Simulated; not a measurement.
**MnPt2: the effect of target pressure**

MnPt2:

```
CELL_PARAMETERS angstrom
2.85840 0.00000 0.00000
-1.42920 2.47545 0.00000
0.00000 0.00000 6.53250
ATOMIC_POSITIONS crystal
Pt 0.66667 0.33333 0.31621
Pt 0.33333 0.66667 0.68379
Mn 0.00000 0.00000 0.00000
```

The cell comes from a database or a generator and needn't be the stable form of this composition.

Alike in all runs:

- Program: an electronic-structure code
- Task: relaxation of cell and atoms
- Functional: PBEsol
- Potentials or basis: built-in PAW
- Cutoff: 420 eV (not typed: the program's choice for these potentials)
- k mesh: 11 × 11 × 4
- Occupations: fermi-dirac, width 0.05 eV
- Spin: collinear spin, ferromagnetic start
- Starting moments: [0.0, 0.0, 4.0] μB

Each run relaxes the cell or the atoms first.

```tsv
target pressure	relaxed volume (Å³/atom)	moment (μB)
0 GPa	?	?
2 GPa	14.38	4.06
5 GPa	14.16	3.91
10 GPa	13.82	3.66
20 GPa	13.22	3.05
30 GPa	12.67	1.92
```

Question: What does the run with target pressure 0 GPa give?

Answer: Relaxed volume 14.54 Å³/atom; moment 4.14 μB.

Worked out: In Murnaghan's law V^(-B') rises as a straight line in P. The other rows fit best with B' = 2.0, V0 = 14.53 Å³/atom and B0 = 191 GPa, which gives 14.53 Å³/atom at 0 GPa, against the run's 14.54. A parabola through the other rows of the moment, of slope -0.0185 μB per GPa there, extrapolates to 4.07 μB, against the run's 4.14.

Caveats: the plane-wave basis is chosen anew once the cell has moved, so the energies of steps on either side of that aren't comparable; the PAW data sets come from PBE, with cores solved anew for the run's functional, which leaves a small shift of forces and pressure; the volume moved by over 15 % (some runs).

Run times: 6 timed runs behind this (PBEsol cell relaxation; inputs of 3 atoms) took 93 s to 1.8 min of wall time each (median 1.7 min), on 2 threads of Intel Xeon at 2.5 GHz (Skylake/Cascade Lake). Launch command: `dft run input.yaml --threads 2 --pin off --max-ram 5632MiB --backend cpu --events-out ev --progress --plain --runs-dir out`. The hosts were shared, and the program was a development build.
